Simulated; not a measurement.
# YCu2Sb3: one candidate of a structure search, part 4 of 4

The task: take a trial cell of YCu2Sb3 to zero force and stress.

DFT PBE, scalar-relativistic, plane waves, PAW. The steps go on from the part before.

**5. Variant: lower_state_search off**

File input.yaml:

```yaml
crystal:
  lattice:
    - [6.4121974669, 0.0, 0.0]
    - [-3.2060987334, 5.5531259004, 0.0]
    - [0.0, 0.0, 3.9940246439]
  atoms:
    - { symbol: "Y", position: [0.0, 0.0, 0.0] }
    - { symbol: Cu, position: [0.3333333333, 0.6666666667, 0.0] }
    - { symbol: Cu, position: [0.6666666667, 0.3333333333, 0.0] }
    - { symbol: Sb, position: [0.5, 0.0, 0.5] }
    - { symbol: Sb, position: [0.5, 0.5, 0.5] }
    - { symbol: Sb, position: [0.0, 0.5, 0.5] }
basis:
  ecutwfc: 420
kpoints:
  mp_grid: { grid: [9, 9, 10] }
hamiltonian:
  xc: pbe
scf:
  occupations: { method: gaussian, width: 0.1 }
  lower_state_search: "off"
output:
  forces: true
  eigenvalues: true
  stress: true
```

On the command line:

```sh
> dft run input.yaml --threads 1 --pin off --max-ram 2048MiB --backend cpu --events-out ev --progress --plain --runs-dir out
```

Log, cut to the lines that bear on the results:

```text
Warning: RAYON_NUM_THREADS=1 ignored (pool sized by the plan → 1); use --threads N
[...]
Pseudopotentials: kind: paw
Pseudopotential: Y, paw, valence charge 11, recommended cutoff 420 eV (normal), Y.paw
Pseudopotential: Cu, paw, valence charge 19, recommended cutoff 420 eV (normal), Cu.paw
Pseudopotential: Sb, paw, valence charge 15, recommended cutoff 420 eV (normal), Sb.paw
Functional definition: PBE
[...]
Crystal: 6 atoms, lattice volume = 142.218 Å³
[...]
  atom   3  Cu    -0.00000000     0.00000000    -0.00000000
  atom   4  Sb     0.00000000    -0.00000000     0.00000000
  atom   5  Sb    -0.00000000     0.00000000     0.00000000
  atom   6  Sb    -0.00000000    -0.00000000     0.00000000
[...]
--- Stress (GPa, compression-positive) ---
        0.000751      -0.000000       0.000000
       -0.000000       0.000751      -0.000000
        0.000000      -0.000000      -0.004896
  P = ⅓ Tr σ = -0.0011 GPa (-0.011 kbar)
--- Band table (eV; the first three rows and the last of 72) ---
[...]
```

It took 35 s on 1 thread of Intel Xeon Platinum 8375C at 2.90GHz (Ice Lake), shared host; peak memory 0.71 GiB.

```csv
run,ending,energy change,pressure (GPa),gap (eV),force (eV/Å),cycles,time
step 4,converged,0,0.0,0.00,0.00,-,3.5 min
variant,converged,0.0 meV/atom,0.0,0.00,0.00,8,35 s
```

The changed input (search for lower states) leaves the energy the same to the digits printed.

**6. Results**

This closing draws on all 4 parts. Changes of volume or cell count from the first structure of part 1.

| quantity | value |
| --- | --- |
| symmetry at the end (tolerance 0.05 Å) | space group P6/mmm (No. 191) |
| conventional cell | a = 6.412 Å, b = 6.412 Å, c = 3.994 Å, α = 90.00°, β = 90.00°, γ = 120.00° |
| volume | 23.70 Å³/atom |
| energy over the elements | +0.02 eV/atom |
| gap on the mesh | none (metal) |

**Reading.** The space group P6/mmm (No. 191) is kept, and the volume per atom grows by 16.5 % from the first guess. The formation energy of this structure is too near zero to say whether it is bound against the elements. No finished test with a distortion of lower symmetry is shown, so the end may be a saddle point. The runs treat Sb without spin-orbit coupling.
